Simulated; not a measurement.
# How KCl converges under other mixers and occupations, part 2 of 2

Wanted: the cost and the effect of other mixers, smearings and limits on one cell of KCl. System: KCl, its experimental structure (space group Fm-3m); the cell holds 2 atoms. Source: COD entry 9003119.

DFT PBE, PAW, plane waves, scalar-relativistic. Earlier steps stand in the parts before.

### 8 Anderson, β 0.02, history 8, no preconditioner

The COD cell was measured well above room temperature, so it is larger than a cold one.

Contents of input.yaml:

```yaml
crystal:
  lattice:
    - [0.0, 3.16805, 3.16805]
    - [3.16805, 0.0, 3.16805]
    - [3.16805, 3.16805, 0.0]
  atoms:
    - { symbol: K, position: [0.0, 0.0, 0.0] }
    - { symbol: Cl, position: [0.5, 0.5, 0.5] }
hamiltonian:
  xc: pbe
  pseudopotentials: { kind: paw }
basis:
  ecutwfc: 420
kpoints:
  mp_grid: { grid: [5, 5, 5] }
scf:
  occupations: { method: fermi_dirac, width: 0.1 }
  lower_state_search: "off"
  algorithm: density_mixing
  max_iter: 70
  mixing: { algorithm: anderson, ndim: 8, beta: 0.02, preconditioner: none }
output:
  forces: true
  stress: true
```

The run is started by

```bash
$ dft run input.yaml --threads 2 --pin off --max-ram 5120MiB --backend cpu --events-out ev --progress --plain --runs-dir out
```

The log of the run, shortened:

```text
[... 23 lines as in an earlier run ...]
SCF iter   1: F=—  HF=-2621.224838 eV  |F-HF|=—  |Δ(HF+E_count)|=         —  Δρ=2.21e-4  dr2=1.89e-5  ethr=1.77e-3  ⟨swp⟩=5.6  Hψ=739  notcnv=0
[...]
SCF iter   8: F=-2621.224542 eV  HF=-2621.224542 eV  |F-HF|=2.29e-8  |Δ(HF+E_count)|=   4.01e-7  Δρ=3.65e-6  dr2=6.12e-9  ethr=6.25e-10  ⟨swp⟩=3.0  Hψ=460  notcnv=0
[...]
SCF converged after 8 iterations
[... 1 line as in an earlier run ...]
Free energy (F): -2621.224542 eV
[...]
E sigma→0 (E₀):  -2621.224542 eV
Fermi energy:    3.441280 eV
[... 24 lines left out: energy terms, forces, stress ...]
```

It took 2.3 s on 2 threads of Intel Xeon at 2.50GHz (Skylake/Cascade Lake), shared host; peak memory 0.29 GiB.

Compared with step 2: the same free energy; 8 iterations in place of 6.

### 9 Fermi–Dirac width 0.003 eV, no switch to direct minimisation

Changes to input.yaml since step 8:

```diff
@@ -16,3 +16,3 @@
 scf:
-  occupations: { method: fermi_dirac, width: 0.1 }
+  occupations: { method: fermi_dirac, width: 0.003 }
   lower_state_search: "off"
@@ -20,3 +20,3 @@
   max_iter: 70
-  mixing: { algorithm: anderson, ndim: 8, beta: 0.02, preconditioner: none }
+  mixing: {}
 output:
```

The run is started by

```bash
$ dft run input.yaml --threads 2 --pin off --max-ram 5120MiB --backend cpu --events-out ev --progress --plain --runs-dir out
```

The log of the run, shortened:

```text
[... 23 lines as in an earlier run ...]
SCF iter   1: F=—  HF=-2621.224838 eV  |F-HF|=—  |Δ(HF+E_count)|=         —  Δρ=2.21e-4  dr2=1.88e-5  ethr=1.77e-3  ⟨swp⟩=6.3  Hψ=775  notcnv=0
[...]
SCF iter   6: F=-2621.224542 eV  HF=-2621.224542 eV  |F-HF|=6.51e-10  |Δ(HF+E_count)|=   1.88e-8  Δρ=1.05e-6  dr2=8.46e-10  ethr=4.63e-10  ⟨swp⟩=2.0  Hψ=394  notcnv=0
[...]
SCF converged after 6 iterations
Free energy (F): -2621.224542 eV
[...]
E sigma→0 (E₀):  -2621.224542 eV
Fermi energy:    3.279576 eV
[...]
--- Forces (eV/Å), atoms counted from 1 ---
  atom   1  K     -0.00000000    -0.00000000    -0.00000000
  atom   2  Cl     0.00000000    -0.00000000     0.00000000
[...]
--- Stress (GPa, compression-positive) ---
        0.367763       0.000000       0.000000
        0.000000       0.367763      -0.000000
       -0.000000      -0.000000       0.367763
  P = ⅓ Tr σ = 0.3678 GPa (3.678 kbar)
```

Run time: 2.5 s. Hardware: 2 threads of Intel Xeon at 2.50GHz (Skylake/Cascade Lake), shared host; peak memory 0.3 GiB.

6 iterations, as in the default run; free energy unchanged, zero-width estimate unchanged.

### 10 Cutoff 700 eV

Changes to input.yaml since step 9:

```diff
@@ -12,3 +12,3 @@
 basis:
-  ecutwfc: 420
+  ecutwfc: 700
 kpoints:
@@ -16,7 +16,4 @@
 scf:
-  occupations: { method: fermi_dirac, width: 0.003 }
+  occupations: { method: fermi_dirac, width: 0.1 }
   lower_state_search: "off"
-  algorithm: density_mixing
-  max_iter: 70
-  mixing: {}
 output:
```

The run is started by

```bash
$ dft run input.yaml --threads 2 --pin off --max-ram 5120MiB --backend cpu --events-out ev --progress --plain --runs-dir out
```

The log of the run, shortened:

```text
[... 10 lines as in an earlier run ...]
Basis set: ecut = 700 eV, 2685 PW (Γ), exchange–correlation on 80×80×80 points (8 copies of the dense FFT grid, shifted against one another)
[... 12 lines as in an earlier run ...]
SCF iter   1: F=—  HF=-2621.224879 eV  |F-HF|=—  |Δ(HF+E_count)|=         —  Δρ=2.48e-4  dr2=2.83e-5  ethr=1.77e-3  ⟨swp⟩=5.7  Hψ=743  notcnv=0
[...]
SCF iter   6: F=-2621.224687 eV  HF=-2621.224687 eV  |F-HF|=2.96e-11  |Δ(HF+E_count)|=   2.73e-8  Δρ=1.85e-7  dr2=8.99e-12  ethr=5.76e-10  ⟨swp⟩=2.3  Hψ=401  notcnv=0
[...]
SCF converged after 6 iterations
Free energy (F): -2621.224687 eV
[...]
E sigma→0 (E₀):  -2621.224687 eV
Fermi energy:    3.441327 eV
[...]
--- Forces (eV/Å), atoms counted from 1 ---
  atom   1  K     -0.00000000     0.00000000     0.00000000
  atom   2  Cl     0.00000000     0.00000000    -0.00000000
[...]
--- Stress (GPa, compression-positive) ---
        0.367278      -0.000000      -0.000000
       -0.000000       0.367278      -0.000000
        0.000000       0.000000       0.367278
  P = ⅓ Tr σ = 0.3673 GPa (3.673 kbar)
```

It took 3.2 s on 2 threads of Intel Xeon at 2.50GHz (Skylake/Cascade Lake), shared host; peak memory 0.35 GiB.

The count stays at 6. Against the default run: free energy shifted by -0.1 meV/atom.

### 11 One k-point (Gamma), no switch to direct minimisation

Changes to input.yaml since step 10:

```diff
@@ -12,5 +12,5 @@
 basis:
-  ecutwfc: 700
+  ecutwfc: 420
 kpoints:
-  mp_grid: { grid: [5, 5, 5] }
+  mp_grid: { grid: [1, 1, 1] }
 scf:
@@ -18,2 +18,5 @@
   lower_state_search: "off"
+  algorithm: density_mixing
+  max_iter: 70
+  mixing: {}
 output:
```

The run is started by

```bash
$ dft run input.yaml --threads 2 --pin off --max-ram 5120MiB --backend cpu --events-out ev --progress --plain --runs-dir out
```

The log of the run, shortened:

```text
[... 14 lines as in an earlier run ...]
k-points: 1
[... 8 lines as in an earlier run ...]
SCF iter   1: F=—  HF=-2618.656573 eV  |F-HF|=—  |Δ(HF+E_count)|=         —  Δρ=2.15e-2  dr2=6.01e-1  ethr=1.77e-3  ⟨swp⟩=5.0  Hψ=65  notcnv=0
[...]
SCF iter   6: F=-2618.435452 eV  HF=-2618.435452 eV  |F-HF|=7.86e-10  |Δ(HF+E_count)|=   1.78e-7  Δρ=3.39e-6  dr2=3.45e-9  ethr=6.25e-10  ⟨swp⟩=4.0  Hψ=40  notcnv=0
[...]
SCF converged after 6 iterations
Free energy (F): -2618.435452 eV
[...]
E sigma→0 (E₀):  -2618.435452 eV
Entropy (-TS):   -0.000000 eV (-0.000 meV/atom)
Fermi energy:    3.978224 eV
[...]
--- Forces (eV/Å), atoms counted from 1 ---
  atom   1  K     -0.00000000    -0.00000000     0.00000000
  atom   2  Cl    -0.00000000    -0.00000000     0.00000000
[...]
--- Stress (GPa, compression-positive) ---
       12.251902      -0.000000       0.000000
       -0.000000      12.251902      -0.000000
        0.000000      -0.000000      12.251902
  P = ⅓ Tr σ = 12.2519 GPa (122.519 kbar)
```

It took 2.2 s on 2 threads of Intel Xeon at 2.50GHz (Skylake/Cascade Lake), shared host; peak memory 0.29 GiB.

6 iterations, as in the default run; free energy shifted by +1395 meV/atom, pressure 12.3 GPa against 0.4.

This setting is poor on purpose, so its numbers aren't to be taken as properties of the material.

### 12 Anderson, β 0.8, backtracking line search

Changes to input.yaml since step 11:

```diff
@@ -14,3 +14,3 @@
 kpoints:
-  mp_grid: { grid: [1, 1, 1] }
+  mp_grid: { grid: [5, 5, 5] }
 scf:
@@ -20,3 +20,3 @@
   max_iter: 70
-  mixing: {}
+  mixing: { algorithm: anderson, beta: 0.8, globalisation: backtrack }
 output:
```

The run is started by

```bash
$ dft run input.yaml --threads 2 --pin off --max-ram 5120MiB --backend cpu --events-out ev --progress --plain --runs-dir out
```

The log of the run, shortened:

```text
[... 23 lines as in an earlier run ...]
[...]
SCF iter   1: F=—  HF=-2621.224534 eV  |F-HF|=—  |Δ(HF+E_count)|=         —  Δρ=2.52e-4  dr2=4.90e-5  ethr=4.56e-8  ⟨swp⟩=3.4  Hψ=1147  notcnv=0
[...]
SCF iter   4: F=-2621.224542 eV  HF=-2621.224542 eV  |F-HF|=5.16e-8  |Δ(HF+E_count)|=   4.76e-7  Δρ=7.18e-6  dr2=2.23e-8  ethr=1.87e-10  ⟨swp⟩=4.0  Hψ=390  notcnv=0
[...]
SCF converged after 4 iterations
[... 1 line as in an earlier run ...]
Free energy (F): -2621.224542 eV
[...]
E sigma→0 (E₀):  -2621.224542 eV
Fermi energy:    3.441275 eV
[... 24 lines left out: energy terms, forces, stress ...]
```

It took 2.2 s on 2 threads of Intel Xeon at 2.50GHz (Skylake/Cascade Lake), shared host; peak memory 0.3 GiB.

Compared with step 2: the same free energy; 4 iterations in place of 6.

### 13 Comparison

| step | settings | iterations | time | against the default run |
| --- | --- | --- | --- | --- |
| 2 | default SCF settings | 6 | 3.5 s | reference |
| 3 | Anderson, β 0.5, history 8, no preconditioner | 5 | 2 s | the same free energy |
| 4 | tetrahedron occupations | 5 | 2.2 s | free energy unchanged, zero-width estimate unchanged |
| 5 | Fermi–Dirac smearing, width 1.2 eV | 6 | 3.1 s | free energy shifted by -237 meV/atom, zero-width estimate shifted by +267 meV/atom, so these numbers say nothing of the material, pressure 1.9 GPa against 0.4 |
| 6 | Fermi–Dirac smearing, width 0.05 eV | 6 | 3.2 s | free energy unchanged, zero-width estimate unchanged |
| 7 | MSR1 mixing, preconditioner Resta | 6 | 2.5 s | the same free energy |
| 8 | Anderson, β 0.02, history 8, no preconditioner | 8 | 2.3 s | the same free energy |
| 9 | Fermi–Dirac width 0.003 eV, no switch to direct minimisation | 6 | 2.5 s | free energy unchanged, zero-width estimate unchanged |
| 10 | cutoff 700 eV | 6 | 3.2 s | free energy shifted by -0.1 meV/atom |
| 11 | one k-point (Gamma), no switch to direct minimisation | 6 | 2.2 s | free energy shifted by +1395 meV/atom, pressure 12.3 GPa against 0.4 |
| 12 | Anderson, β 0.8, backtracking line search | 4 | 2.2 s | the same free energy |

Decimal logarithm of the largest residual (eV) by iteration, counted through all cycles of a run (8 of the 11 runs):

```csv
iteration,step 2,step 3,step 4,step 5,step 6,step 7,step 8,step 9
1,-4.7,-4.7,-4.7,-1.1,-4.7,-4.7,-4.7,-4.7
2,-4.3,-4.3,-4.3,-2.3,-4.3,-4.3,-4.3,-4.3
3,-5.1,-4.6,-5.1,-3.1,-5.1,-4.9,-4.3,-5.1
4,-6.3,-6.4,-6.3,-4.7,-6.3,-6.1,-5.4,-6.3
5,-7.1,-7.5,-7.1,-6.2,-7.1,-6.7,-5.1,-7.1
6,-9.1,-,-,-7.7,-9.1,-8.2,-6.2,-9.1
7,-,-,-,-,-,-,-5.8,-
8,-,-,-,-,-,-,-8.2,-
```

### 14 What came out

This closing draws on all 2 parts.

```
                                                              quantity                                                                   value
                                                           default run                       6 iterations, with a gap of 5.12 eV on the k-mesh
                  fewest iterations to that state among the runs shown                           4 (Anderson, β 0.8, backtracking line search)
                                                 most iterations to it                      8 (Anderson, β 0.02, history 8, no preconditioner)
           runs that end in another state, among changes of path alone                                                                       0
largest shift of the free energy by occupations, cutoff, mesh or field  +1395 meV/atom (one k-point (Gamma), no switch to direct minimisation)
```

What this shows: The default and the runs that change only the path, 5 in all, end in one state, in 4 to 8 iterations. Occupations, cutoff, mesh and fields change the problem that is solved, not just the path; the largest shift here is that of “one k-point (Gamma), no switch to direct minimisation”. Counts include iterations that the program adds to test a close, so a difference of one or two ranks nothing. The starting density is a sum of atomic densities corrected by a trained network, so it is already close to self-consistency.

The gaps are Kohn-Sham values of a semilocal functional, not quasiparticle or optical gaps. Such gaps usually fall short of the measured ones.
